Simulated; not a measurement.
# Al2Cu: trial inputs

The task: vary one input for Al2Cu at random, run each variation, and where one fails, undo its changes one group at a time.

Method: DFT PBE, scalar-relativistic, plane waves, PAW for the reference; the trials change it, as their inputs show.

10 further runs of the same task are left out: 1 for a known fault of the program, 2 that didn't finish, 7 set aside as unsound or not needed.

## 1. Starting point

The structure is tetragonal, space group P4/mmm (No. 123). The conventional cell has a = 4.105 Å, b = 4.105 Å, c = 2.891 Å, α = 90.00°, β = 90.00°, γ = 90.00°. Al (site symmetry mmm) is surrounded by 4 Cu at 2.51 Å. Around Cu (site symmetry 4/mmm) lie 8 Al at 2.51 Å.

Structure file:

```cif
data_structure
_symmetry_space_group_name_H-M 'P 1'
_symmetry_Int_Tables_number 1
_cell_length_a 4.1052
_cell_length_b 4.1052
_cell_length_c 2.8913
_cell_angle_alpha 90.000
_cell_angle_beta 90.000
_cell_angle_gamma 90.000
_cell_volume 48.73
loop_
_atom_site_label
_atom_site_type_symbol
_atom_site_fract_x
_atom_site_fract_y
_atom_site_fract_z
_atom_site_occupancy
Al1 Al 0.50000 0.00000 0.50000 1
Al2 Al 0.00000 0.50000 0.50000 1
Cu1 Cu 0.00000 0.00000 0.00000 1
```

Source of the structure: the Materials Project (structure only). It is taken as it stands there.

## 2. The reference input

Input file input.yaml:

```yaml
crystal:
  lattice:
    - [4.105182, 0.0, 0.0]
    - [0.0, 4.105182, 0.0]
    - [0.0, 0.0, 2.891313]
  atoms:
    - { symbol: Al, position: [0.5, 0.0, 0.5] }
    - { symbol: Al, position: [0.0, 0.5, 0.5] }
    - { symbol: Cu, position: [0.0, 0.0, 0.0] }
basis:
  ecutwfc: 420
kpoints:
  mp_grid: { grid: [4, 4, 6] }
hamiltonian:
  xc: pbe
scf:
  occupations: { method: gaussian, width: 0.1 }
output:
  forces: true
  stress: true
  eigenvalues: true
```

It was run beforehand and gave: -2566.7470 eV/atom at zero smearing, pressure 0.51 GPa, largest force 0.000 eV/Å, no gap on the mesh, in 6 SCF cycles and 2.8 s.

These settings were drawn at random to show what each does; none of the numbers is a converged property of the crystal. Energies are extrapolated to zero smearing. Many trials also carry a cap on SCF cycles, which stays when other changes are undone.

## 3. Trial 1

Edit input.yaml of step 2 so:

```diff
@@ -10,5 +10,5 @@
 basis:
-  ecutwfc: 420
+  ecutwfc: 350
 kpoints:
-  mp_grid: { grid: [4, 4, 6] }
+  mp_grid: { grid: [5, 3, 4] }
 hamiltonian:
```

Started as:

```bash
$ dft run input.yaml --threads 1 --pin off --max-ram 1331MiB --backend cpu --events-out ev --progress --plain --runs-dir out
```

What it wrote, shortened:

```text
Warning: basis.ecutwfc = 350 eV is below the records' recommended 420 eV, and the density's cutoff is lower with it unless basis.ecutrho_ratio is high enough to keep the records' density cutoff: compare with a run at a higher cutoff
Warning: crystal.symmetry: narrowed to the stabiliser of the k-point mesh — unitary ops 16 → 8; excluded 8 operations that carry a point of the 5×3×4 mesh (shift [0, 0, 0]) off the mesh (the run samples exactly the mesh kpoints.mp_grid names, as under crystal.symmetry.detect: false, and [...]
Warning: RAYON_NUM_THREADS=1 ignored (pool sized by the plan → 1); use --threads N
[...]
Pseudopotentials: kind: paw
Pseudopotential: Al, paw, valence charge 3, recommended cutoff 420 eV (normal), Al.paw
Pseudopotential: Cu, paw, valence charge 19, recommended cutoff 420 eV (normal), Cu.paw
Functional definition: PBE
[...]
Crystal: 3 atoms, lattice volume = 48.726 Å³
Basis set: ecut = 350 eV, 737 PW (Γ), exchange–correlation on 54×54×36 points (8 copies of the dense FFT grid, shifted against one another)
Bands: 17, of which v1, the nominal top of the filled ones, is band 13 counted from 1 (12 counted from 0)
Symmetry: 8 space group operations
k-points: 18 of 60
[...]
SCF iter   1: F=—  HF=-7700.001291 eV  |F-HF|=—  |Δ(HF+E_count)|=         —  Δρ=7.39e-3  dr2=2.55e-2  ethr=1.77e-3  ⟨swp⟩=5.1  Hψ=1534  notcnv=0
[...]
SCF iter   7: F=-7699.996226 eV  HF=-7699.996226 eV  |F-HF|=1.05e-8  |Δ(HF+E_count)|=   5.71e-8  Δρ=4.50e-6  dr2=1.21e-8  ethr=4.00e-10  ⟨swp⟩=3.7  Hψ=1213  notcnv=0
[...]
SCF converged after 7 iterations
Free energy (F): -7699.996226 eV
[...]
E sigma→0 (E₀):  -7699.990171 eV
Entropy (-TS):   -0.012109 eV (-4.036 meV/atom)
Fermi energy:    9.479176 eV
[...]
--- Forces (eV/Å), atoms counted from 1 ---
  atom   1  Al     0.00000000     0.00000000     0.00000000
  atom   2  Al     0.00000000     0.00000000     0.00000000
  atom   3  Cu    -0.00000000     0.00000000     0.00000000
[...]
--- Stress (GPa, compression-positive) ---
        4.502938       0.000000       0.000000
        0.000000       2.773024       0.000000
        0.000000       0.000000      -5.366421
  P = ⅓ Tr σ = 0.6365 GPa (6.365 kbar)
--- Band table (eV; the first three rows and the last of 18) ---
  k-point 0: bands = ["-104.7519", "-62.1335", "-62.1014", "-62.0725", "-1.2063", "3.9463", "4.4106", "5.1305", "5.2744", "5.2937", "6.9512", "6.9608", "9.2531", "10.2257", "15.2776", "15.5019", "15.5044"]
[...]
```

Run time: 2.4 s. Hardware: 1 thread of an x86-64 CPU, shared host; peak memory 0.3 GiB.

The run converges in 7 SCF iterations on 18 irreducible k-points: energy 83.6 meV per atom above the reference, pressure 0.64 GPa, no gap on the mesh. It warns that the cutoff lies under the recommended one; that the mesh lowers the symmetry.

## 4. Trial 2

Edit input.yaml of step 2 so:

```diff
@@ -2,5 +2,5 @@
   lattice:
-    - [4.105182, 0.0, 0.0]
-    - [0.0, 4.105182, 0.0]
-    - [0.0, 0.0, 2.891313]
+    - [3.9114500189, 0.0, 0.0]
+    - [0.0, 3.9114500189, 0.0]
+    - [0.0, 0.0, 2.7548659934]
   atoms:
@@ -12,5 +12,8 @@
 kpoints:
-  mp_grid: { grid: [4, 4, 6] }
+  mp_grid: { kspacing: 1.4 }
 hamiltonian:
   xc: pbe
+  hubbard:
+    sites: [{ species: Cu, l: d, u: 7.0, j: 0.84 }]
+    projectors: ortho-atomic
 scf:
```

Started as:

```bash
$ dft run input.yaml --threads 1 --pin off --max-ram 1331MiB --backend cpu --events-out ev --progress --plain --runs-dir out
```

What it wrote, shortened:

```text
Warning: RAYON_NUM_THREADS=1 ignored (pool sized by the plan → 1); use --threads N
[...]
Pseudopotentials: kind: paw
Pseudopotential: Al, paw, valence charge 3, recommended cutoff 420 eV (normal), Al.paw
Pseudopotential: Cu, paw, valence charge 19, recommended cutoff 420 eV (normal), Cu.paw
Functional definition: PBE
[...]
Crystal: 3 atoms, lattice volume = 42.148 Å³
Basis set: ecut = 420 eV, 825 PW (Γ), exchange–correlation on 54×54×40 points (8 copies of the dense FFT grid, shifted against one another)
Bands: 17, of which v1, the nominal top of the filled ones, is band 13 counted from 1 (12 counted from 0)
Symmetry: 16 space group operations
Space group: P4/mmm (ITA 123), of the structure as read, at distance tolerance 3.5e-5 Å
k-points: 6 of 8
[...]
SCF iter   1: F=—  HF=-7701.326316 eV  |F-HF|=—  |Δ(HF+E_count)|=         —  Δρ=1.92e-1  dr2=1.03e1  ethr=3.10e-3  ⟨swp⟩=6.0  Hψ=501  notcnv=0
[...]
SCF converged after 10 iterations
Free energy (F): -7699.476567 eV
[...]
E sigma→0 (E₀):  -7699.476567 eV
Fermi energy:    11.011469 eV
[...]
--- DFT+U+J on-site energies (Liechtenstein; fll double counting; per corrected site; eV) ---
  site 2 (l=d): U=7.0000  J=0.8400  Tr N=9.7452  E_int=283.192923  E_dc=282.432577  E_U=0.760346
--- Forces (eV/Å), atoms counted from 1 ---
  atom   1  Al     0.00000000     0.00000000     0.00000000
  atom   2  Al    -0.00000000     0.00000000     0.00000000
  atom   3  Cu     0.00000000    -0.00000000     0.00000000
[...]
--- Stress (GPa, compression-positive) ---
        6.756198       0.000000       0.000000
        0.000000       6.756198       0.000000
        0.000000       0.000000      36.933265
  P = ⅓ Tr σ = 16.8152 GPa (168.152 kbar)
--- Band table (eV; the first three rows and the last of 6) ---
  k-point 0: bands = ["-102.4136", "-59.8088", "-59.8088", "-59.7180", "-0.2167", "3.3235", "3.4259", "4.1980", "4.6687", "4.6687", "8.6100", "8.6100", "11.4974", "12.0686", "18.0125", "18.1489", "18.1489"]
[...]
Occupation matrices written to <dir>
```

Run time: 1.9 s. Hardware: 1 thread of an x86-64 CPU, shared host; peak memory 0.28 GiB.

Under a U the state reached may not be the lowest.

## 5. Trial 3

Edit input.yaml of step 2 so:

```diff
@@ -14,3 +14,3 @@
 hamiltonian:
-  xc: pbe
+  xc: pw92
 scf:
```

Started as:

```bash
$ dft run input.yaml --threads 1 --pin off --max-ram 1331MiB --backend cpu --events-out ev --progress --plain --runs-dir out
```

What it wrote, shortened:

```text
Warning: RAYON_NUM_THREADS=1 ignored (pool sized by the plan → 1); use --threads N
[...]
Pseudopotentials: kind: paw
Pseudopotential: Al, paw, valence charge 3, recommended cutoff 420 eV (normal), Al.paw
Pseudopotential: Cu, paw, valence charge 19, recommended cutoff 420 eV (normal), Cu.paw
Functional definition: SPW92
[...]
Crystal: 3 atoms, lattice volume = 48.726 Å³
Basis set: ecut = 420 eV, 945 PW (Γ)
Bands: 17, of which v1, the nominal top of the filled ones, is band 13 counted from 1 (12 counted from 0)
Symmetry: 16 space group operations
Space group: P4/mmm (ITA 123), of the structure as read, at distance tolerance 3.7e-5 Å
k-points: 24 of 96
[...]
SCF iter   1: F=—  HF=-7581.563623 eV  |F-HF|=—  |Δ(HF+E_count)|=         —  Δρ=1.31e-2  dr2=4.30e-2  ethr=1.77e-3  ⟨swp⟩=5.4  Hψ=2076  notcnv=0
[...]
SCF iter   6: F=-7581.553780 eV  HF=-7581.553780 eV  |F-HF|=4.47e-10  |Δ(HF+E_count)|=   1.33e-8  Δρ=1.41e-6  dr2=5.96e-10  ethr=2.02e-10  ⟨swp⟩=3.2  Hψ=1522  notcnv=0
[...]
SCF converged after 6 iterations
Free energy (F): -7581.553780 eV
[...]
E sigma→0 (E₀):  -7581.552932 eV
Entropy (-TS):   -0.001697 eV (-0.566 meV/atom)
Fermi energy:    8.989508 eV
[...]
--- Forces (eV/Å), atoms counted from 1 ---
  atom   1  Al     0.00000000     0.00000000     0.00000000
  atom   2  Al     0.00000000    -0.00000000     0.00000000
  atom   3  Cu    -0.00000000     0.00000000     0.00000000
[...]
--- Stress (GPa, compression-positive) ---
       -6.143515       0.000000       0.000000
        0.000000      -6.143515       0.000000
        0.000000       0.000000      -3.312487
  P = ⅓ Tr σ = -5.1998 GPa (-51.998 kbar)
--- Band table (eV; the first three rows and the last of 24) ---
  k-point 0: bands = ["-104.1593", "-61.9713", "-61.9713", "-61.9374", "-1.4355", "3.6269", "4.1658", "4.8092", "4.9979", "4.9979", "6.7350", "6.7350", "8.9537", "9.9693", "14.9621", "15.1929", "15.1929"]
[...]
```

Wall time 2.4 s (1 thread of an x86-64 CPU, shared host); peak memory 0.31 GiB.

The run converges in 6 SCF iterations on 24 irreducible k-points: pressure -5.20 GPa, no gap on the mesh.

## 6. Trial 4

Input file input.yaml:

```yaml
crystal:
  lattice:
    - [4.105182, 0.0, 0.0]
    - [0.0, 4.105182, 0.0]
    - [0.0, 0.0, 2.891313]
  atoms:
    - { symbol: Al, position: [0.5, 0.0, 0.5] }
    - { symbol: Al, position: [0.0, 0.5, 0.5] }
    - { symbol: Cu, position: [0.0, 0.0, 0.0] }
basis:
  ecutwfc: 420
kpoints:
  mp_grid: { grid: [2, 2, 2] }
hamiltonian:
  xc: lda
  hubbard:
    sites: [{ species: Cu, l: d, u: 4.5, j: 1.0 }]
    projectors: atomic
scf:
  occupations: { method: tetrahedron_uncorrected }
  mixing: { beta: 2 }
  initial_density: { chi_scale: 0, normalization: atom }
  max_iter: 66
output:
  forces: false
  stress: false
  eigenvalues: true
```

Started as:

```bash
$ dft run input.yaml --threads 1 --pin off --max-ram 1331MiB --backend cpu --events-out ev --progress --plain --runs-dir out
```

What it wrote:

```text
Error: invalid value for `scf.mixing.beta`: must be finite and in (0, 1]; got 2
```

Run time: 0.03 s. Hardware: 1 thread, shared host; peak memory 0.05 GiB.

The program refuses the input.

(Part 1 of 2 ends here.)
